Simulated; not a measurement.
# Ir: biaxial against axial strain, part 2 of 3

Aim: for Ir, map the energy over biaxial and axial strain.

DFT PBE, scalar-relativistic, plane waves, PAW. Earlier steps stand in the parts before.

## (9) p = 0.000, q = 0.050

Input file input.yaml:

```yaml
crystal:
  lattice:
    - [0.0, 1.9197, 2.015685]
    - [1.9197, 0.0, 2.015685]
    - [1.9197, 1.9197, 0.0]
  atoms:
    - { symbol: Ir, position: [0.0, 0.0, 0.0] }
basis:
  ecutwfc: 300.0
kpoints:
  mp_grid: { grid: [22, 22, 22] }
hamiltonian:
  xc: pbe
scf:
  occupations: { method: gaussian, width: 0.15 }
output:
  forces: true
  stress: true
  eigenvalues: true
```

Command:

```sh
dft run input.yaml --threads 1 --pin off --max-ram 2560MiB --backend cpu --events-out ev --progress --plain --runs-dir out
```

The program printed, cut to the lines that bear on the results:

```text
[...]
SCF converged after 6 iterations
Free energy (F): -11935.112788 eV
[...]
E sigma→0 (E₀):  -11935.106358 eV
Entropy (-TS):   -0.012861 eV (-12.861 meV/atom)
Fermi energy:    24.243146 eV
[...]
--- Forces (eV/Å), atoms counted from 1 ---
  atom   1  Ir     0.00000000    -0.00000000    -0.00000000
[...]
--- Stress (GPa, compression-positive) ---
       -2.648069       0.000000      -0.000000
        0.000000      -2.648069      -0.000000
       -0.000000      -0.000000     -18.902405
  P = ⅓ Tr σ = -8.0662 GPa (-80.662 kbar)
--- Band table (eV; the first three rows and the last of 834) ---
  k-point 0: bands = ["-68.5505", "-25.0647", "-25.0261", "-25.0261", "13.6711", "20.2629", "20.8902", "20.8902", "22.7319", "23.5393", "38.0603", "42.3574", "43.7461"]
[...]
```

Run time: 11 s. Hardware: 1 thread of Intel Xeon Platinum 8259CL at 2.50GHz (Skylake/Cascade Lake), shared host; peak memory 0.43 GiB.

## (10) Point p = 0.050, q = -0.050

Changes to input.yaml since step 9:

```diff
@@ -2,5 +2,5 @@
   lattice:
-    - [0.0, 1.9197, 2.015685]
-    - [1.9197, 0.0, 2.015685]
-    - [1.9197, 1.9197, 0.0]
+    - [0.0, 2.015685, 1.823715]
+    - [2.015685, 0.0, 1.823715]
+    - [2.015685, 2.015685, 0.0]
   atoms:
```

Command:

```sh
dft run input.yaml --threads 1 --pin off --max-ram 2560MiB --backend cpu --events-out ev --progress --plain --runs-dir out
```

The program printed, cut to the lines that bear on the results:

```text
Warning: basis.ecutwfc = 300 eV is below the records' recommended 420 eV, and the density's cutoff is lower with it unless basis.ecutrho_ratio is high enough to keep the records' density cutoff: compare with a run at a higher cutoff
Warning: RAYON_NUM_THREADS=1 ignored (pool sized by the plan → 1); use --threads N
[...]
[... 3 set-up lines as earlier in the session ...]
[...]
Crystal: 1 atoms, lattice volume = 14.819 Å³
[...]
E sigma→0 (E₀):  -11935.034818 eV
Entropy (-TS):   -0.013220 eV (-13.220 meV/atom)
Fermi energy:    24.305109 eV
[...]
--- Forces (eV/Å), atoms counted from 1 ---
  atom   1  Ir    -0.00000000     0.00000000     0.00000000
[...]
--- Stress (GPa, compression-positive) ---
      -15.644462       0.000000       0.000000
        0.000000     -15.644462       0.000000
        0.000000       0.000000      14.635462
  P = ⅓ Tr σ = -5.5512 GPa (-55.512 kbar)
--- Band table (eV; the first three rows and the last of 834) ---
  k-point 0: bands = ["-68.4604", "-24.9749", "-24.9749", "-24.8839", "13.7258", "20.4258", "20.4258", "21.5567", "22.4206", "23.9139", "38.2665", "42.3818", "42.3818"]
[...]
```

It took 9 s on 1 thread of Intel Xeon Platinum 8259CL at 2.50GHz (Skylake/Cascade Lake), shared host; peak memory 0.43 GiB.

## (11) Point p = 0.050, q = 0.000

Changes to input.yaml since step 10:

```diff
@@ -2,4 +2,4 @@
   lattice:
-    - [0.0, 2.015685, 1.823715]
-    - [2.015685, 0.0, 1.823715]
+    - [0.0, 2.015685, 1.9197]
+    - [2.015685, 0.0, 1.9197]
     - [2.015685, 2.015685, 0.0]
```

Command:

```sh
dft run input.yaml --threads 1 --pin off --max-ram 2560MiB --backend cpu --events-out ev --progress --plain --runs-dir out
```

The program printed, cut to the lines that bear on the results:

```text
[...]
SCF converged after 6 iterations
Free energy (F): -11935.043390 eV
[...]
E sigma→0 (E₀):  -11935.036408 eV
Entropy (-TS):   -0.013965 eV (-13.965 meV/atom)
Fermi energy:    22.766582 eV
[...]
--- Forces (eV/Å), atoms counted from 1 ---
  atom   1  Ir    -0.00000000     0.00000000     0.00000000
[...]
--- Stress (GPa, compression-positive) ---
      -25.800928       0.000000       0.000000
        0.000000     -25.800928       0.000000
        0.000000       0.000000     -12.570705
  P = ⅓ Tr σ = -21.3909 GPa (-213.909 kbar)
--- Band table (eV; the first three rows and the last of 834) ---
  k-point 0: bands = ["-69.8948", "-26.4308", "-26.4308", "-26.3936", "12.6946", "19.2930", "19.2930", "19.8312", "21.3938", "22.0847", "36.6958", "41.1993", "41.1993"]
[...]
```

Run time: 12 s. Hardware: 1 thread of Intel Xeon Platinum 8259CL at 2.50GHz (Skylake/Cascade Lake), shared host; peak memory 0.44 GiB.

## (12) p = 0.050, q = 0.050

Changes to input.yaml since step 11:

```diff
@@ -2,4 +2,4 @@
   lattice:
-    - [0.0, 2.015685, 1.9197]
-    - [2.015685, 0.0, 1.9197]
+    - [0.0, 2.015685, 2.015685]
+    - [2.015685, 0.0, 2.015685]
     - [2.015685, 2.015685, 0.0]
```

Command:

```sh
dft run input.yaml --threads 1 --pin off --max-ram 2560MiB --backend cpu --events-out ev --progress --plain --runs-dir out
```

The program printed, cut to the lines that bear on the results:

```text
Warning: basis.ecutwfc = 300 eV is below the records' recommended 420 eV, and the density's cutoff is lower with it unless basis.ecutrho_ratio is high enough to keep the records' density cutoff: compare with a run at a higher cutoff
Warning: RAYON_NUM_THREADS=1 ignored (pool sized by the plan → 1); use --threads N
[...]
[... 3 set-up lines as earlier in the session ...]
[...]
Crystal: 1 atoms, lattice volume = 16.379 Å³
[...]
E sigma→0 (E₀):  -11934.924857 eV
Entropy (-TS):   -0.015360 eV (-15.360 meV/atom)
Fermi energy:    21.367716 eV
[...]
--- Forces (eV/Å), atoms counted from 1 ---
  atom   1  Ir     0.00000000     0.00000000     0.00000000
[...]
--- Stress (GPa, compression-positive) ---
      -31.589244       0.000000       0.000000
       -0.000000     -31.589244      -0.000000
       -0.000000      -0.000000     -31.589244
  P = ⅓ Tr σ = -31.5892 GPa (-315.892 kbar)
--- Band table (eV; the first three rows and the last of 328) ---
  k-point 0: bands = ["-71.1795", "-27.7333", "-27.7333", "-27.7333", "11.7706", "18.2992", "18.2992", "18.2992", "20.4245", "20.4245", "35.3382", "40.0639", "40.0639"]
[...]
```

It took 3.7 s on 1 thread of Intel Xeon Platinum 8259CL at 2.50GHz (Skylake/Cascade Lake), shared host; peak memory 0.37 GiB.

## (13) At p = -0.050, q = -0.025

Changes to input.yaml since step 12:

```diff
@@ -2,5 +2,5 @@
   lattice:
-    - [0.0, 2.015685, 2.015685]
-    - [2.015685, 0.0, 2.015685]
-    - [2.015685, 2.015685, 0.0]
+    - [0.0, 1.823715, 1.8717075]
+    - [1.823715, 0.0, 1.8717075]
+    - [1.823715, 1.823715, 0.0]
   atoms:
```

Command:

```sh
dft run input.yaml --threads 1 --pin off --max-ram 2560MiB --backend cpu --events-out ev --progress --plain --runs-dir out
```

The program printed, cut to the lines that bear on the results:

```text
[...]
SCF converged after 6 iterations
Free energy (F): -11934.701758 eV
[...]
E sigma→0 (E₀):  -11934.696821 eV
Entropy (-TS):   -0.009874 eV (-9.874 meV/atom)
Fermi energy:    30.207059 eV
[...]
--- Forces (eV/Å), atoms counted from 1 ---
  atom   1  Ir     0.00000000    -0.00000000     0.00000000
[...]
--- Stress (GPa, compression-positive) ---
       84.419445       0.000000      -0.000000
        0.000000      84.419445      -0.000000
        0.000000      -0.000000      70.401864
  P = ⅓ Tr σ = 79.7469 GPa (797.469 kbar)
--- Band table (eV; the first three rows and the last of 834) ---
  k-point 0: bands = ["-63.1531", "-19.4571", "-19.4175", "-19.4175", "17.7127", "25.2518", "25.6552", "25.6552", "28.5112", "29.1081", "43.3906", "48.9839", "49.9841"]
[...]
```

It took 7.8 s on 1 thread of Intel Xeon Platinum 8259CL at 2.50GHz (Skylake/Cascade Lake), shared host; peak memory 0.42 GiB.

## (14) p = -0.050, q = 0.025

Changes to input.yaml since step 13:

```diff
@@ -2,4 +2,4 @@
   lattice:
-    - [0.0, 1.823715, 1.8717075]
-    - [1.823715, 0.0, 1.8717075]
+    - [0.0, 1.823715, 1.9676925]
+    - [1.823715, 0.0, 1.9676925]
     - [1.823715, 1.823715, 0.0]
```

Command:

```sh
dft run input.yaml --threads 1 --pin off --max-ram 2560MiB --backend cpu --events-out ev --progress --plain --runs-dir out
```

The program printed, cut to the lines that bear on the results:

```text
[...]
SCF converged after 6 iterations
Free energy (F): -11934.884950 eV
[...]
E sigma→0 (E₀):  -11934.879801 eV
Entropy (-TS):   -0.010298 eV (-10.298 meV/atom)
Fermi energy:    28.404153 eV
[...]
--- Forces (eV/Å), atoms counted from 1 ---
  atom   1  Ir     0.00000000     0.00000000    -0.00000000
[...]
--- Stress (GPa, compression-positive) ---
       61.157741       0.000000       0.000000
        0.000000      61.157741       0.000000
        0.000000       0.000000      23.702669
  P = ⅓ Tr σ = 48.6727 GPa (486.727 kbar)
--- Band table (eV; the first three rows and the last of 834) ---
  k-point 0: bands = ["-64.7581", "-21.1701", "-21.0798", "-21.0798", "16.4846", "23.3328", "24.4871", "24.4871", "26.2880", "27.8843", "41.8952", "46.1025", "48.6852"]
[...]
```

Run time: 8.5 s. Hardware: 1 thread of Intel Xeon Platinum 8259CL at 2.50GHz (Skylake/Cascade Lake), shared host; peak memory 0.43 GiB.

## (15) p = -0.025, q = -0.050

Changes to input.yaml since step 14:

```diff
@@ -2,5 +2,5 @@
   lattice:
-    - [0.0, 1.823715, 1.9676925]
-    - [1.823715, 0.0, 1.9676925]
-    - [1.823715, 1.823715, 0.0]
+    - [0.0, 1.8717075, 1.823715]
+    - [1.8717075, 0.0, 1.823715]
+    - [1.8717075, 1.8717075, 0.0]
   atoms:
```

Command:

```sh
dft run input.yaml --threads 1 --pin off --max-ram 2560MiB --backend cpu --events-out ev --progress --plain --runs-dir out
```

The program printed, cut to the lines that bear on the results:

```text
[...]
SCF converged after 6 iterations
Free energy (F): -11934.846644 eV
[...]
E sigma→0 (E₀):  -11934.841527 eV
Entropy (-TS):   -0.010235 eV (-10.235 meV/atom)
Fermi energy:    29.265935 eV
[...]
--- Forces (eV/Å), atoms counted from 1 ---
  atom   1  Ir     0.00000000     0.00000000    -0.00000000
[...]
--- Stress (GPa, compression-positive) ---
       58.070439       0.000000       0.000000
        0.000000      58.070439       0.000000
        0.000000       0.000000      70.627892
  P = ⅓ Tr σ = 62.2563 GPa (622.563 kbar)
--- Band table (eV; the first three rows and the last of 834) ---
  k-point 0: bands = ["-64.0012", "-20.3388", "-20.3388", "-20.3020", "17.0623", "24.6201", "24.6201", "24.9965", "27.6285", "28.1783", "42.5568", "48.3224", "48.3224"]
[...]
```

It took 7.8 s on 1 thread of Intel Xeon Platinum 8259CL at 2.50GHz (Skylake/Cascade Lake), shared host; peak memory 0.42 GiB.

## (16) At p = -0.025, q = 0.000

Changes to input.yaml since step 15:

```diff
@@ -2,4 +2,4 @@
   lattice:
-    - [0.0, 1.8717075, 1.823715]
-    - [1.8717075, 0.0, 1.823715]
+    - [0.0, 1.8717075, 1.9197]
+    - [1.8717075, 0.0, 1.9197]
     - [1.8717075, 1.8717075, 0.0]
```

Command:

```sh
dft run input.yaml --threads 1 --pin off --max-ram 2560MiB --backend cpu --events-out ev --progress --plain --runs-dir out
```

The program printed, cut to the lines that bear on the results:

```text
[...]
SCF converged after 6 iterations
Free energy (F): -11935.043490 eV
[...]
E sigma→0 (E₀):  -11935.037867 eV
Entropy (-TS):   -0.011246 eV (-11.246 meV/atom)
Fermi energy:    27.476941 eV
[...]
--- Forces (eV/Å), atoms counted from 1 ---
  atom   1  Ir    -0.00000000     0.00000000     0.00000000
[...]
--- Stress (GPa, compression-positive) ---
       36.314677       0.000000       0.000000
        0.000000      36.314677       0.000000
        0.000000       0.000000      24.816842
  P = ⅓ Tr σ = 32.4821 GPa (324.821 kbar)
--- Band table (eV; the first three rows and the last of 834) ---
  k-point 0: bands = ["-65.6197", "-22.0307", "-22.0067", "-22.0067", "15.8390", "23.0549", "23.4159", "23.4159", "25.9550", "26.4374", "40.9618", "46.1886", "47.0388"]
[...]
```

Wall time 13 s (1 thread of Intel Xeon Platinum 8259CL at 2.50GHz (Skylake/Cascade Lake), shared host); peak memory 0.44 GiB.

## (17) At p = -0.025, q = 0.050

Changes to input.yaml since step 16:

```diff
@@ -2,4 +2,4 @@
   lattice:
-    - [0.0, 1.8717075, 1.9197]
-    - [1.8717075, 0.0, 1.9197]
+    - [0.0, 1.8717075, 2.015685]
+    - [1.8717075, 0.0, 2.015685]
     - [1.8717075, 1.8717075, 0.0]
```

Command:

```sh
dft run input.yaml --threads 1 --pin off --max-ram 2560MiB --backend cpu --events-out ev --progress --plain --runs-dir out
```

The program printed, cut to the lines that bear on the results:

```text
[...]
SCF converged after 6 iterations
Free energy (F): -11935.073843 eV
[...]
E sigma→0 (E₀):  -11935.068046 eV
Entropy (-TS):   -0.011596 eV (-11.596 meV/atom)
Fermi energy:    25.843689 eV
[...]
--- Forces (eV/Å), atoms counted from 1 ---
  atom   1  Ir     0.00000000     0.00000000     0.00000000
[...]
--- Stress (GPa, compression-positive) ---
       21.012388       0.000000       0.000000
        0.000000      21.012388       0.000000
        0.000000       0.000000      -8.263796
  P = ⅓ Tr σ = 11.2537 GPa (112.537 kbar)
--- Band table (eV; the first three rows and the last of 834) ---
  k-point 0: bands = ["-67.0829", "-23.5713", "-23.5055", "-23.5055", "14.7461", "21.3273", "22.3560", "22.3560", "23.9617", "25.3067", "39.5816", "43.5631", "45.7995"]
[...]
```

Wall time 7.7 s (1 thread of Intel Xeon Platinum 8259CL at 2.50GHz (Skylake/Cascade Lake), shared host); peak memory 0.44 GiB.

## (18) p = 0.000, q = -0.025

Changes to input.yaml since step 17:

```diff
@@ -2,5 +2,5 @@
   lattice:
-    - [0.0, 1.8717075, 2.015685]
-    - [1.8717075, 0.0, 2.015685]
-    - [1.8717075, 1.8717075, 0.0]
+    - [0.0, 1.9197, 1.8717075]
+    - [1.9197, 0.0, 1.8717075]
+    - [1.9197, 1.9197, 0.0]
   atoms:
```

Command:

```sh
dft run input.yaml --threads 1 --pin off --max-ram 2560MiB --backend cpu --events-out ev --progress --plain --runs-dir out
```

The program printed, cut to the lines that bear on the results:

```text
[...]
SCF converged after 6 iterations
Free energy (F): -11935.100277 eV
[...]
E sigma→0 (E₀):  -11935.094445 eV
Entropy (-TS):   -0.011665 eV (-11.665 meV/atom)
Fermi energy:    26.623654 eV
[...]
--- Forces (eV/Å), atoms counted from 1 ---
  atom   1  Ir     0.00000000    -0.00000000    -0.00000000
[...]
--- Stress (GPa, compression-positive) ---
       16.570748       0.000000      -0.000000
        0.000000      16.570748      -0.000000
       -0.000000      -0.000000      26.875570
  P = ⅓ Tr σ = 20.0057 GPa (200.057 kbar)
--- Band table (eV; the first three rows and the last of 834) ---
  k-point 0: bands = ["-66.3928", "-22.8229", "-22.8229", "-22.8010", "15.2624", "22.4918", "22.4918", "22.8290", "25.1677", "25.6134", "40.1962", "45.5625", "45.5625"]
[...]
```

Wall time 7.1 s (1 thread of Intel Xeon Platinum 8259CL at 2.50GHz (Skylake/Cascade Lake), shared host); peak memory 0.44 GiB.

## (19) At p = 0.000, q = 0.025

Changes to input.yaml since step 18:

```diff
@@ -2,4 +2,4 @@
   lattice:
-    - [0.0, 1.9197, 1.8717075]
-    - [1.9197, 0.0, 1.8717075]
+    - [0.0, 1.9197, 1.9676925]
+    - [1.9197, 0.0, 1.9676925]
     - [1.9197, 1.9197, 0.0]
```

Command:

```sh
dft run input.yaml --threads 1 --pin off --max-ram 2560MiB --backend cpu --events-out ev --progress --plain --runs-dir out
```

The program printed, cut to the lines that bear on the results:

```text
Warning: basis.ecutwfc = 300 eV is below the records' recommended 420 eV, and the density's cutoff is lower with it unless basis.ecutrho_ratio is high enough to keep the records' density cutoff: compare with a run at a higher cutoff
Warning: RAYON_NUM_THREADS=1 ignored (pool sized by the plan → 1); use --threads N
[...]
[... 3 set-up lines as earlier in the session ...]
[...]
Crystal: 1 atoms, lattice volume = 14.503 Å³
[...]
E sigma→0 (E₀):  -11935.134891 eV
Entropy (-TS):   -0.012643 eV (-12.643 meV/atom)
Fermi energy:    25.000911 eV
[...]
--- Forces (eV/Å), atoms counted from 1 ---
  atom   1  Ir    -0.00000000     0.00000000    -0.00000000
[...]
--- Stress (GPa, compression-positive) ---
        2.490655       0.000000       0.000000
        0.000000       2.490655       0.000000
        0.000000       0.000000      -6.387669
  P = ⅓ Tr σ = -0.4688 GPa (-4.688 kbar)
--- Band table (eV; the first three rows and the last of 834) ---
  k-point 0: bands = ["-67.8680", "-24.3513", "-24.3309", "-24.3309", "14.1728", "21.0692", "21.3906", "21.3906", "23.6485", "24.0668", "38.7223", "43.5993", "44.3415"]
[...]
```

Wall time 8.8 s (1 thread of Intel Xeon Platinum 8259CL at 2.50GHz (Skylake/Cascade Lake), shared host); peak memory 0.43 GiB.

[end of part 2 of 3]
